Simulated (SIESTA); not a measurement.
## MgTi under changes of volume

One of the cells (19.458 Å³/atom); the others are scaled copies at fixed shape and fractional positions:

```
Ti Mg
1.0
     2.91351    0.00000    0.00000
    -1.45676    2.52317    0.00000
     0.00000    0.00000    5.29375
Ti Mg
1 1
Direct
  0.66667 0.33333 0.50000
  0.00000 0.00000 0.00000
```

The cell comes from a database or a generator and needn't be the stable form of this composition.

* Program: SIESTA 5.4.2
* Functional: PBE
* Potentials or basis: PseudoDojo 0.4 standard (PBE files)
* Basis: DZP (energy shift 0.002 Ry)
* Grid cutoff: 800 Ry
* Energy shift: 0.002 Ry
* k mesh: 11 × 11 × 5
* Occupations: fermi-dirac, width 0.05 eV
* Spin: no spin polarisation

| volume (Å³/atom) | energy over the lowest point (meV/atom) | pressure (GPa) |
| --- | --- | --- |
| 17.932 | ? | ? |
| 18.313 | 14.58 | 4.4 |
| 18.695 | 6.25 | 2.8 |
| 19.458 | 0.00 | 0.1 |
| 19.839 | 1.32 | -1.0 |
| 20.221 | 5.30 | -2.1 |

What does the run at 17.932 Å³/atom give?

Energy over the lowest point 26.79 meV/atom; pressure 6.1 GPa.

Worked out: A Birch-Murnaghan fit of order 3 (a polynomial in V^(-2/3)) to the other rows has its minimum at 19.46 Å³/atom with B0 = V·E''(V) = 62 GPa and B' = 4.4 at fixed shape and positions, which overstates the stiffness. It gives 26.84 meV/atom at 17.932 Å³/atom, against the run's 26.79, and -dE/dV = 6.0 GPa, against 6.1.

Energies are extrapolated to zero smearing.

Caveats: semicore shells carry a single zeta, which can move pressures by several GPa and volumes by a few percent; the basis of atomic orbitals isn't converged, which shifts pressures, moduli and gaps.

Cost: 6 timed runs behind this (PBE single point; inputs of 2 atoms) needed 52 to 59 s of wall time each (median 55 s), on one thread of Arm Neoverse V1. Launch command of the longest: `siesta MgTi.fdf > MgTi.out 2>&1`. The hosts were shared with other jobs, which can slow a run.
